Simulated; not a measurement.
The system is MnCo.

```xyz
2
Lattice="2.8536 0.0000 0.0000 0.0000 2.8536 0.0000 0.0000 0.0000 2.8536" Properties=species:S:1:pos:R:3 pbc="T T T"
Co    1.4268    1.4268    1.4268
Mn    0.0000    0.0000    0.0000
```

The cell comes from a database or a generator and needn't be the stable form of this composition.

| Quantity | Value |
| --- | --- |
| Program | unnamed code |
| Task | single point |
| Functional | PBE |
| Potentials or basis | all-electron LAPW, scalar-relativistic |
| Cutoff | 310 eV (chosen from the basis error) |
| Basis error allowed | 0.001 eV/atom |
| k mesh | 9 × 9 × 9 |
| Occupations | fermi-dirac, width 0.05 eV |
| Spin | collinear spin, ferromagnetic start |
| Starting moments | [2.0, 4.0] μB |

On this cell: pressure -0.2 GPa; largest force zero by symmetry; net moment 4.03 μB per cell; site moments Co +1.23; Mn +2.83 μB; band gap on the k mesh none (metal or under the smearing width).

The same run follows on a disturbed copy (atoms moved at random, drawn with an rms of 0.05 Å):

```
Co Mn
1.0
     2.85360    0.00000    0.00000
     0.00000    2.85360    0.00000
     0.00000    0.00000    2.85360
Co Mn
1 1
Direct
  0.49913 0.50437 0.49006
  0.99083 0.00424 0.99675
```

Problem. What changes?

Solution. The energy (extrapolated to zero smearing) moves by +1.7 meV/atom; pressure -0.1 GPa; largest force 0.221 eV/Å; net moment 4.03 μB per cell; site moments Co +1.23; Mn +2.82 μB; band gap on the k mesh none (metal or under the smearing width).

Forces on the atoms (eV/Å):
```
Co  -0.172 -0.003  0.138
Mn   0.172  0.003 -0.138
```

Time and hardware: of two timed runs behind this (PBE single point; inputs of 2 atoms), the shorter took 32 s of wall time and the longer 6 min, on 2 threads of Intel Xeon at 2.5 GHz (Skylake/Cascade Lake). Launch command: `dft run input.yaml --threads 2 --pin off --max-ram 6144MiB --backend cpu --events-out ev --progress --plain --runs-dir out`. The hosts were shared with other jobs. The program was a development build.
